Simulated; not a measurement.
# K3CrO8: one candidate structure, part 3 of 3

Where does K3CrO8 go from the start given, structure reported for this formula (I-42m, No. 121)?

DFT PBE, scalar-relativistic, plane waves, PAW. The steps go on from the part before.

### Step 4. Changed: occupations.method cold, occupations.width 0.001

Contents of input.yaml:

```yaml
crystal:
  lattice:
    - [-3.3959664481, 3.3959664481, 3.9135515768]
    - [3.3959664481, -3.3959664481, 3.9135515768]
    - [3.3959664481, 3.3959664481, -3.9135515768]
  atoms:
    - { symbol: K, position: [0.5, 0.5, 0.0] }
    - { symbol: K, position: [0.75, 0.25, 0.5] }
    - { symbol: K, position: [0.25, 0.75, 0.5] }
    - { symbol: Cr, position: [0.0, 0.0, 0.0], spin: 1.04 }
    - { symbol: O, position: [0.3102270179, 0.3102270179, 0.2656985131] }
    - { symbol: O, position: [0.6897729821, 0.9554714952, 0.0] }
    - { symbol: O, position: [0.0445285048, 0.0445285048, 0.7343014869] }
    - { symbol: O, position: [0.9554714952, 0.6897729821, 0.0] }
    - { symbol: O, position: [0.2198507042, 0.2198507042, 0.4090324443] }
    - { symbol: O, position: [0.7801492958, 0.1891817401, 0.0] }
    - { symbol: O, position: [0.8108182599, 0.8108182599, 0.5909675557] }
    - { symbol: O, position: [0.1891817401, 0.7801492958, 0.0] }
basis:
  ecutwfc: 420
kpoints:
  mp_grid: { grid: [6, 6, 6] }
hamiltonian:
  xc: pbe
scf:
  occupations: { method: cold, width: 0.001 }
output:
  forces: true
  eigenvalues: true
  stress: true
magnetization:
  spin_polarized: true
```

Started as:

```console
> dft run input.yaml --threads 1 --pin off --max-ram 2560MiB --backend cpu --events-out ev --progress --plain --runs-dir out
```

Log:

```text
Warning: RAYON_NUM_THREADS=1 ignored (pool sized by the plan → 1); use --threads N
Engine: dft, aarch64-unknown-linux-gnu
Pseudopotentials: kind: paw
Pseudopotential: K, paw, valence charge 9, recommended cutoff 420 eV (normal), K.paw
Pseudopotential: Cr, paw, valence charge 14, recommended cutoff 420 eV (normal), Cr.paw
Pseudopotential: O, paw, valence charge 6, recommended cutoff 420 eV (normal), O.paw
Functional definition: PBE
  parameter kappa = 0.804
  parameter beta = 0.06672455060314922
  exchange = pbe_x(kappa = kappa, mu = beta*pi^2/3)
  correlation = pbe_c(beta = beta)
Crystal: 12 atoms, lattice volume = 180.534 Å³
Basis set: ecut = 420 eV, 3577 PW (Γ), exchange–correlation on 90×90×90 points (8 copies of the dense FFT grid, shifted against one another)
Bands: 58, of which v1, the nominal top of the filled ones, is band 45 counted from 1 (44 counted from 0)
Symmetry: 8 space group operations
Space group: I-42m (ITA 121), of the structure as read, at distance tolerance 5.7e-5 Å
Magnetic group: BNS 121.327 (UNI 987), of the structure as read, at distance tolerance 5.7e-5 Å
k-points: 30 of 216 (time reversal used)
Non-local potential: K, projectors of the file, l = 0: 3, l = 1: 2, l = 2: 2
Non-local potential: Cr, projectors of the file, l = 0: 3, l = 1: 2, l = 2: 3, l = 3: 1
Non-local potential: O, projectors of the file, l = 0: 2, l = 1: 2, l = 2: 1
PAW form: soft (Blöchl's): semilocal exchange-correlation on the pseudo side does not see the compensation charge
PAW one-centre angular grid: K, 110 points (default); XC on 64 Gauss nodes
PAW one-centre angular grid: Cr, 590 points (default); XC on 64 Gauss nodes
PAW one-centre angular grid: O, 110 points (default); XC on 64 Gauss nodes
Initial density: superposition of atomic densities (chi_scale 0.1, normalization cell, long waves kept (reshape's long-wave potential 0.03 eV rms))
Starting moments: Σ|m| = 1.04 μB on 1 of 12 sites
Initial wavefunctions: pseudopotential atomic-orbital guess
Functional: x = pbe(κ = 0.804, μ = 0.2195149727645171), c = pbe(β = 0.06672455060314922)
SCF iter   1: F=—  HF=-12531.737899 eV  |F-HF|=—  |Δ(HF+E_count)|=         —  Δρ=5.51e-2 (↑5.51e-2 ↓5.42e-2)  dr2=1.74e1  dr2_m=2.62e-1  M=1.000 μB ∫|m|=1.323 μB  β_m=0.30  ethr=3.10e-3  ⟨swp⟩=7.3  Hψ=14216  notcnv=0  defer=19
Mixer restart at iter 1: flushing history
preconditioner: auto → Resta (q_TF=auto, 2.425 Å⁻¹)  ε∞=4.0  [insulator: Δε(μ)=1.038 eV  Ē_g=13.760 eV  σ=0.001 eV  W_gap=1.00  n_scr=42 (ndim 8)  ℏωp=23.9 eV  f_vac=0.000  D(μ)=0.00/eV (n_scr^D=0)  ε∞_Penn≈4.0]
spin=Collinear: Resta preconditioning applied to the charge; magnetization (m = ρ↑ − ρ↓) channel mixes plain (no charge-response kernel on spin).
SCF iter   2: F=—  HF=-12527.576690 eV  |F-HF|=—  |Δ(HF+E_count)|=    4.16e0  Δρ=3.68e-2 (↑3.68e-2 ↓3.59e-2)  dr2=6.77e0  dr2_m=1.55e-1  M=1.000 μB ∫|m|=1.365 μB  β_m=0.54  ethr=3.10e-3  ⟨swp⟩=3.1  Hψ=6969  notcnv=0  defer=494
SCF iter   3: F=—  HF=-12524.854823 eV  |F-HF|=—  |Δ(HF+E_count)|=    2.72e0  Δρ=8.97e-3 (↑8.97e-3 ↓8.59e-3)  dr2=4.69e-1  dr2_m=9.00e-3  M=1.000 μB ∫|m|=1.431 μB  β_m=0.61  ethr=3.10e-3  ⟨swp⟩=3.6  Hψ=6929  notcnv=0  defer=504
SCF iter   4: F=—  HF=-12524.764917 eV  |F-HF|=—  |Δ(HF+E_count)|=   8.99e-2  Δρ=4.74e-3 (↑4.74e-3 ↓4.73e-3)  dr2=1.46e-1  dr2_m=1.78e-4  M=1.000 μB ∫|m|=1.438 μB  β_m=0.59  ethr=5.27e-4  ⟨swp⟩=3.3  Hψ=6417  notcnv=0  defer=482
SCF iter   5: F=—  HF=-12524.747822 eV  |F-HF|=—  |Δ(HF+E_count)|=   1.71e-2  Δρ=1.95e-3 (↑1.91e-3 ↓1.95e-3)  dr2=2.76e-2  dr2_m=4.49e-5  M=1.000 μB ∫|m|=1.449 μB  β_m=0.67  ethr=1.64e-4  ⟨swp⟩=2.1  Hψ=5087  notcnv=0  defer=482
SCF iter   6: F=—  HF=-12524.750750 eV  |F-HF|=—  |Δ(HF+E_count)|=   2.93e-3  Δρ=6.62e-4 (↑6.62e-4 ↓5.64e-4)  dr2=2.46e-3  dr2_m=2.15e-5  M=1.000 μB ∫|m|=1.447 μB  β_m=0.73  ethr=3.10e-5  ⟨swp⟩=3.6  Hψ=6066  notcnv=0  defer=482
SCF iter   7: F=—  HF=-12524.751975 eV  |F-HF|=—  |Δ(HF+E_count)|=   1.23e-3  Δρ=4.78e-4 (↑4.78e-4 ↓3.99e-4)  dr2=1.38e-3  dr2_m=4.55e-6  M=1.000 μB ∫|m|=1.451 μB  β_m=0.63  ethr=2.76e-6  ⟨swp⟩=3.5  Hψ=6886  notcnv=0  defer=474
SCF iter   8: F=—  HF=-12524.752059 eV  |F-HF|=—  |Δ(HF+E_count)|=   8.36e-5  Δρ=1.26e-4 (↑1.26e-4 ↓1.06e-4)  dr2=1.10e-4  dr2_m=3.31e-7  M=1.000 μB ∫|m|=1.449 μB  β_m=0.81  ethr=1.55e-6  ⟨swp⟩=3.2  Hψ=6757  notcnv=0  defer=474
SCF iter   9: F=—  HF=-12524.752136 eV  |F-HF|=—  |Δ(HF+E_count)|=   7.68e-5  Δρ=2.67e-5 (↑2.67e-5 ↓2.43e-5)  dr2=6.10e-6  dr2_m=1.88e-8  M=1.000 μB ∫|m|=1.449 μB  β_m=0.87  ethr=1.24e-7  ⟨swp⟩=3.2  Hψ=5434  notcnv=0  defer=474
SCF iter  10: F=—  HF=-12524.752198 eV  |F-HF|=—  |Δ(HF+E_count)|=         —  Δρ=4.83e-5 (↑4.83e-5 ↓4.23e-5)  dr2=1.81e-5  dr2_m=2.08e-8  M=1.000 μB ∫|m|=1.449 μB  β_m=0.87  ethr=6.85e-9  ⟨swp⟩=2.0  Hψ=5052  notcnv=0  defer=474
Mixer restart at iter 10: flushing history
iteration 10: the input's own smearing fills from here on; a Gaussian of 0.001 eV has filled iterations ahead of it
SCF iter  11: F=—  HF=-12524.752226 eV  |F-HF|=—  |Δ(HF+E_count)|=   2.85e-5  S|Δr|=    0.00e0  Δρ=2.07e-4 (↑2.07e-4 ↓1.74e-4)  dr2=2.99e-4  dr2_m=5.13e-7  M=1.000 μB ∫|m|=1.448 μB  β_m=0.52  ethr=6.85e-9  ⟨swp⟩=3.6  Hψ=6425  notcnv=0  defer=474  recentre
SCF iter  12: F=—  HF=-12524.752196 eV  |F-HF|=—  |Δ(HF+E_count)|=   2.98e-5  S|Δr|=    0.00e0  Δρ=1.00e-5 (↑1.00e-5 ↓9.42e-6)  dr2=9.56e-7  dr2_m=7.41e-10  M=1.000 μB ∫|m|=1.449 μB  β_m=0.76  ethr=6.85e-9  ⟨swp⟩=3.5  Hψ=6353  notcnv=0  defer=474
SCF iter  13: F=-12524.752196 eV  HF=-12524.752197 eV  |F-HF|=2.75e-8  |Δ(HF+E_count)|=   1.33e-7  S|Δr|=    0.00e0  Δρ=2.63e-6 (↑2.63e-6 ↓2.43e-6)  dr2=4.63e-8  dr2_m=6.69e-11  M=1.000 μB ∫|m|=1.449 μB  ethr=1.12e-10  ⟨swp⟩=11.9  Hψ=17597  notcnv=0
SCF 1 converged in 13 iterations: F = -12524.752196 eV  dr2 = 4.63e-8
this state was not tested for a lower state beside it, because cold or Methfessel-Paxton smearing, or corrected tetrahedra, fill the levels in a way that the test cannot read (fill_not_monotonic; see scf.lower_state_search)
SCF converged after 13 iterations
Magnetization: 1.0000 μB (45.0000 up, 44.0000 down)
Absolute magnetization: 1.4591 μB (∫|ρ↑−ρ↓|, with the PAW one-centre terms)
Spin contamination: 0.0242 ħ² per cell (⟨S²⟩ above its minimum at these occupations)
Per-site moments (μB) at R_I (Å): [(-0.000696555949004512, 1.1670852580456956), (0.001319035052810101, 1.1187506970470371), (0.001319035052810151, 1.1187506970470371), (0.9525303741853456, 0.7778473885677955), (-0.021394470134683312, 0.5952769206168281), (-0.021394470134683354, 0.5952769206168279), (-0.021394470134683385, 0.595276920616828), (-0.02139447013468339, 0.5952769206168279), (-0.008604879696341822, 0.5952769206168281), (-0.008604879696341857, 0.5952769206168279), (-0.008604879696341872, 0.595276920616828), (-0.008604879696341756, 0.5952769206168279)]
Free energy (F): -12524.752196 eV
Harris-Foulkes:  -12524.752197 eV  (|F-HF|=2.75e-8)
Internal energy: -12524.752196 eV  (E = F + TS)
E sigma→0 (E₀):  -12524.752196 eV
Fermi energy:    5.866876 eV
Step filling:    the computed levels leave a gap of 1.7288 eV = 1728.8 smearing widths at the electron count; against every level under it full and every level over it empty, smearing changes F+E_penalty+E_count by +0.00e0 meV and its σ→0 estimate by +0.00e0 meV
--- Per-component energies (eV) ---
  E_band       = -808.584734
  E_kinetic    = 2491.933143
  E_local      = -8000.812859  (includes V_loc(G=0)·N_el)
  E_nonlocal   = 499.029276
  E_hartree    = 3111.201149
  E_xc         = -1132.786971
  E_vxc        = -1422.114710  (∫ρ·V_xc dr)
  E_paw        = -4796.115871  (= ΣΔE_a)
  E_vpaw       = -599.045624  (= ΣTr[D̂ρ^β])
  E_aug_tail   = 0.019274  (compensation charges beyond the density's cutoff)
  E_ewald      = -4697.219339
  E_smearing   = -0.000000  (= −TS)
  E_closure    = -0.000000  (closes the sum)
  Σ components = -12524.752196   (vs F -12524.752196, Δ=0.00e0)
--- Forces (eV/Å), atoms counted from 1 ---
  atom   1  K     -0.00000000     0.00000000     0.00000000
  atom   2  K     -0.00000000    -0.00000000    -0.00000000
  atom   3  K      0.00000000     0.00000000     0.00000000
  atom   4  Cr    -0.00000000    -0.00000000     0.00000000
  atom   5  O      0.00177893     0.00177893    -0.00030531
  atom   6  O      0.00177893    -0.00177893     0.00030531
  atom   7  O     -0.00177893    -0.00177893    -0.00030531
  atom   8  O     -0.00177893     0.00177893     0.00030531
  atom   9  O     -0.00083616    -0.00083616     0.00034376
  atom  10  O     -0.00083616     0.00083616    -0.00034376
  atom  11  O      0.00083616     0.00083616     0.00034376
  atom  12  O      0.00083616    -0.00083616    -0.00034376
  max |Σ_I F_I| component: 1.80e-17 eV/Å
--- Stress (GPa, compression-positive) ---
        0.003165       0.000000       0.000000
        0.000000       0.003165       0.000000
       -0.000000       0.000000       0.005568
  P = ⅓ Tr σ = 0.0040 GPa (0.040 kbar)
--- Band table (eV; the first three rows and the last of 60) ---
  k-point 0 ↑: bands = ["-68.0222", "-39.4636", "-39.4636", "-39.2213", "-24.3982", "-23.8293", "-23.8069", "-17.3452", "-16.9323", "-16.8809", "-16.8809", "-10.0220", "-9.8901", "-9.8901", "-9.8649", "-7.8763", "-7.8308", "-7.8308", "-7.5197", "-7.3578", "-7.3578", "-7.2717", "-7.2044", "-7.2044", "-1.6813", "-1.3514", "-1.2674", "-0.7829", "-0.7083", "-0.7083", "-0.5923", "-0.2092", "-0.2092", "0.4914", "0.4914", "1.1533", "2.1122", "2.8224", "3.0022", "3.0022", "4.5062", "4.6283", "4.6455", "4.6455", "4.7909", "7.2957", "7.3379", "7.3379", "7.5486", "9.3711", "9.3756", "9.3756", "9.4805", "9.9309", "12.1460", "12.2688", "12.3472", "12.3472"]
  k-point 1 ↑: bands = ["-68.0222", "-39.4636", "-39.4636", "-39.2213", "-24.3979", "-23.8285", "-23.8078", "-17.3468", "-16.9337", "-16.8841", "-16.8784", "-10.1007", "-9.9071", "-9.8789", "-9.7460", "-7.9016", "-7.8262", "-7.8243", "-7.5056", "-7.3607", "-7.3475", "-7.2723", "-7.2365", "-7.2084", "-1.6743", "-1.3237", "-1.2635", "-0.7757", "-0.7392", "-0.7100", "-0.5869", "-0.2419", "-0.2002", "0.4593", "0.4767", "1.1869", "2.1267", "2.8420", "2.9408", "2.9818", "4.4939", "4.6065", "4.6193", "4.6820", "4.8420", "7.2551", "7.3198", "7.3636", "7.5540", "9.1520", "9.3792", "9.4870", "9.6264", "10.1648", "12.0496", "12.2110", "12.4262", "12.4446"]
  k-point 2 ↑: bands = ["-68.0222", "-39.4636", "-39.4636", "-39.2213", "-24.3972", "-23.8267", "-23.8094", "-17.3492", "-16.9343", "-16.8937", "-16.8734", "-10.1667", "-9.9117", "-9.8557", "-9.6388", "-7.9161", "-7.8374", "-7.8158", "-7.4777", "-7.3682", "-7.3191", "-7.3003", "-7.2765", "-7.2148", "-1.6827", "-1.2784", "-1.2451", "-0.8106", "-0.7577", "-0.7182", "-0.5873", "-0.3027", "-0.1714", "0.4003", "0.4482", "1.2460", "2.1368", "2.8403", "2.9385", "2.9468", "4.4641", "4.5824", "4.6029", "4.7136", "4.9478", "7.1852", "7.2814", "7.3883", "7.4964", "8.8885", "9.3779", "9.5712", "9.9290", "10.6561", "12.0060", "12.1508", "12.4920", "12.5562"]
  k-point 29 ↓: bands = ["-66.7984", "-38.5780", "-38.0041", "-38.0041", "-24.3973", "-23.8199", "-23.8120", "-17.3407", "-16.9323", "-16.9323", "-16.9280", "-10.1891", "-10.0563", "-9.6576", "-9.6576", "-7.9225", "-7.9225", "-7.8618", "-7.4408", "-7.3390", "-7.3390", "-7.2870", "-7.2479", "-7.2479", "-1.8196", "-1.1163", "-1.1163", "-0.9468", "-0.8114", "-0.7551", "-0.6915", "-0.1156", "-0.1156", "0.5437", "0.5437", "1.1805", "2.2472", "2.8531", "3.1797", "3.1797", "4.5478", "4.5478", "4.7568", "4.7670", "6.7306", "7.7143", "7.7143", "7.8255", "7.8530", "8.7384", "8.8273", "10.2492", "10.2492", "11.0413", "11.8709", "12.6432", "12.6432", "12.7647"]
```

Run time: 97 s. Hardware: 1 thread of Arm Neoverse V1, shared host; peak memory 0.72 GiB.

| run | ending | energy change | pressure (GPa) | gap (eV) | abs. moment (μB) | force (eV/Å) | cycles | time |
| --- | --- | --- | --- | --- | --- | --- | --- | --- |
| step 3 | converged | 0 | 0.0 | 1.73 | 1.46 | 0.00 | - | 16 min |
| variant | converged | 0.0 meV/atom (σ→0) | 0.0 | 1.73 | 1.46 | 0.00 | 13 | 97 s |

The changed input (smearing) leaves the energy the same to the digits printed.

### Step 5. Relaxation repeated from the new cell

Contents of input.yaml:

```yaml
crystal:
  lattice:
    - [-3.3959664481, 3.3959664481, 3.9135515768]
    - [3.3959664481, -3.3959664481, 3.9135515768]
    - [3.3959664481, 3.3959664481, -3.9135515768]
  atoms:
    - { symbol: K, position: [0.5, 0.5, 0.0] }
    - { symbol: K, position: [0.75, 0.25, 0.5] }
    - { symbol: K, position: [0.25, 0.75, 0.5] }
    - { symbol: Cr, position: [0.0, 0.0, 0.0], spin: 1.05 }
    - { symbol: O, position: [0.3102270179, 0.3102270179, 0.2656985131] }
    - { symbol: O, position: [0.6897729821, 0.9554714952, 0.0] }
    - { symbol: O, position: [0.0445285048, 0.0445285048, 0.7343014869] }
    - { symbol: O, position: [0.9554714952, 0.6897729821, 0.0] }
    - { symbol: O, position: [0.2198507042, 0.2198507042, 0.4090324443] }
    - { symbol: O, position: [0.7801492958, 0.1891817401, 0.0] }
    - { symbol: O, position: [0.8108182599, 0.8108182599, 0.5909675557] }
    - { symbol: O, position: [0.1891817401, 0.7801492958, 0.0] }
basis:
  ecutwfc: 420
kpoints:
  mp_grid: { grid: [6, 6, 6] }
hamiltonian:
  xc: pbe
scf:
  occupations: { method: gaussian, width: 0.02 }
output:
  forces: true
  stress: true
  eigenvalues: true
  populations: true
magnetization:
  spin_polarized: true
relax:
  adjacent_minimum: "off"
  f_tol: 0.01
  max_steps: 80
  cell: { stress_tol: 0.05 }
```

Started as:

```console
> dft run input.yaml --threads 1 --pin off --max-ram 2560MiB --backend cpu --events-out ev --progress --plain --runs-dir out
```

Log, cut to the lines that bear on the results:

```text
Warning: RAYON_NUM_THREADS=1 ignored (pool sized by the plan → 1); use --threads N
[...]
Pseudopotentials: kind: paw
Pseudopotential: K, paw, valence charge 9, recommended cutoff 420 eV (normal), K.paw
Pseudopotential: Cr, paw, valence charge 14, recommended cutoff 420 eV (normal), Cr.paw
Pseudopotential: O, paw, valence charge 6, recommended cutoff 420 eV (normal), O.paw
Functional definition: PBE
[...]
Crystal: 12 atoms, lattice volume = 180.534 Å³
[...]
--- Löwdin populations: 12 sites ---
  site symbol       q [e]    m [muB]
     0      K      8.1674     0.0002
     1      K      8.1760     0.0065
     2      K      8.1760     0.0065
     3     Cr     12.7271     1.0819
     4      O      6.4004    -0.0271
     5      O      6.4004    -0.0271
     6      O      6.4004    -0.0271
     7      O      6.4004    -0.0271
     8      O      6.4303    -0.0047
     9      O      6.4303    -0.0047
    10      O      6.4303    -0.0047
    11      O      6.4303    -0.0047
  spilling = 0.004840 (of n_electrons = 89.000000)
```

Wall time 3.1 min (1 thread of Arm Neoverse V1, shared host); peak memory 0.76 GiB.

Step by step:

| step | E - E(step 1) (eV/cell) | largest force component (eV/Å) | pressure (GPa) | volume (Å³) |
| --- | --- | --- | --- | --- |
| 1 | 0.0000 | 0.0018 | 0.00 | 180.53 |
| 2 | 0.0000 | 0.0018 | 0.00 | 180.53 |

Step 1 is the start. Step 2 repeats the geometry before it on a plane-wave basis chosen anew for that cell, so its energy need not be comparable with the rows above.

Lengths and angles in the start's conventional setting:

|  | before | after | change |
| --- | --- | --- | --- |
| a (Å) | 6.792 | 6.792 | 0.0 % |
| b (Å) | 6.792 | 6.792 | 0.0 % |
| c (Å) | 7.827 | 7.827 | 0.0 % |
| volume (Å³/atom) | 15.04 | 15.04 | 0.0 % |
| shortest distance (Å) | 1.443 | 1.443 | 0.0 % |
| space group (0.01 Å) | I-42m | I-42m | same |

Forces and stress were held to the start's 8 operations: a distortion of lower symmetry was not tested.

Site by site:

```
atom  moment in the atom's sphere (μB)  Löwdin electrons
  K1                              0.00              8.17
  K2                              0.00              8.18
  K3                              0.00              8.18
 Cr4                              0.95             12.73
  O5                             -0.02              6.40
  O6                             -0.02              6.40
  O7                             -0.02              6.40
  O8                             -0.02              6.40
  O9                             -0.01              6.43
 O10                             -0.01              6.43
 O11                             -0.01              6.43
 O12                             -0.01              6.43
```

The Löwdin counts miss 0.43 of the 89 electrons, which the atomic orbitals do not span, so they are no charges.

### Step 6. The same system, input altered

Changes to input.yaml since step 5:

```diff
@@ -26,13 +26,9 @@
   occupations: { method: gaussian, width: 0.02 }
+  max_iter: 60
 output:
   forces: true
+  eigenvalues: true
   stress: true
-  eigenvalues: true
-  populations: true
 magnetization:
   spin_polarized: true
-relax:
-  adjacent_minimum: "off"
-  f_tol: 0.01
-  max_steps: 80
-  cell: { stress_tol: 0.05 }
+  initial_magnetization: 7
```

Started as:

```console
> dft run input.yaml --threads 1 --pin off --max-ram 2560MiB --backend cpu --events-out ev --progress --plain --runs-dir out
```

Log, cut to the lines that bear on the results:

```text
Warning: RAYON_NUM_THREADS=1 ignored (pool sized by the plan → 1); use --threads N
[...]
Pseudopotentials: kind: paw
Pseudopotential: K, paw, valence charge 9, recommended cutoff 420 eV (normal), K.paw
Pseudopotential: Cr, paw, valence charge 14, recommended cutoff 420 eV (normal), Cr.paw
Pseudopotential: O, paw, valence charge 6, recommended cutoff 420 eV (normal), O.paw
Functional definition: PBE
[...]
Crystal: 12 atoms, lattice volume = 180.534 Å³
[...]
  atom   5  O      0.00174420     0.00174420    -0.00023579
  atom   6  O      0.00174420    -0.00174420     0.00023579
  atom   7  O     -0.00174420    -0.00174420    -0.00023579
  atom   8  O     -0.00174420     0.00174420     0.00023579
[...]
--- Stress (GPa, compression-positive) ---
        0.003068       0.000000       0.000000
        0.000000       0.003068       0.000000
        0.000000       0.000000       0.005644
  P = ⅓ Tr σ = 0.0039 GPa (0.039 kbar)
--- Band table (eV; the first three rows and the last of 60) ---
[...]
```

Run time: 99 s. Hardware: 1 thread of Arm Neoverse V1, shared host; peak memory 0.72 GiB.

### Step 7. Checking the result

This run ends as converged. That alone doesn't make the input a sound one.

In the input, magnetization.initial_magnetization is 7. A typed moment is only a start; here the run ends at the energy of the run without it (within 1 meV an atom), so the result stands.

No remedy is needed.

| run | ending | energy change | pressure (GPa) | gap (eV) | abs. moment (μB) | force (eV/Å) | cycles | time |
| --- | --- | --- | --- | --- | --- | --- | --- | --- |
| step 5 | converged | 0 | 0.0 | 1.73 | 1.46 | 0.00 | - | 3.1 min |
| altered | converged | 0.0 meV/atom | 0.0 | 1.73 | 1.46 | 0.00 | 12 | 99 s |

The changed input (spin start) leaves the energy the same to the digits printed.

### Step 8. Results

The summary covers parts 1 to 3. Changes of volume or cell count from the first structure of part 1.

Formation energies count from the elements, computed with the same settings in runs not shown here.

```
                          quantity                                                                      value
               cell (conventional)  a = 6.792 Å, b = 6.792 Å, c = 7.827 Å, α = 90.00°, β = 90.00°, γ = 90.00°
                       space group                                                            I-42m (No. 121)
                            volume                                                              15.04 Å³/atom
                   gap on the mesh                                                                    1.73 eV
formation energy from the elements                                                             -1.159 eV/atom
                    largest moment                                                                    0.95 μB
```

In words: The space group stayed I-42m, and from the first guess the volume went from 14.14 to 15.04 Å³/atom. With -1.16 eV/atom it lies under the elements, which doesn't yet make it stable against other compounds of them.

The gaps are Kohn-Sham values of a semilocal functional, not quasiparticle or optical gaps. Such gaps usually fall short of the measured ones.
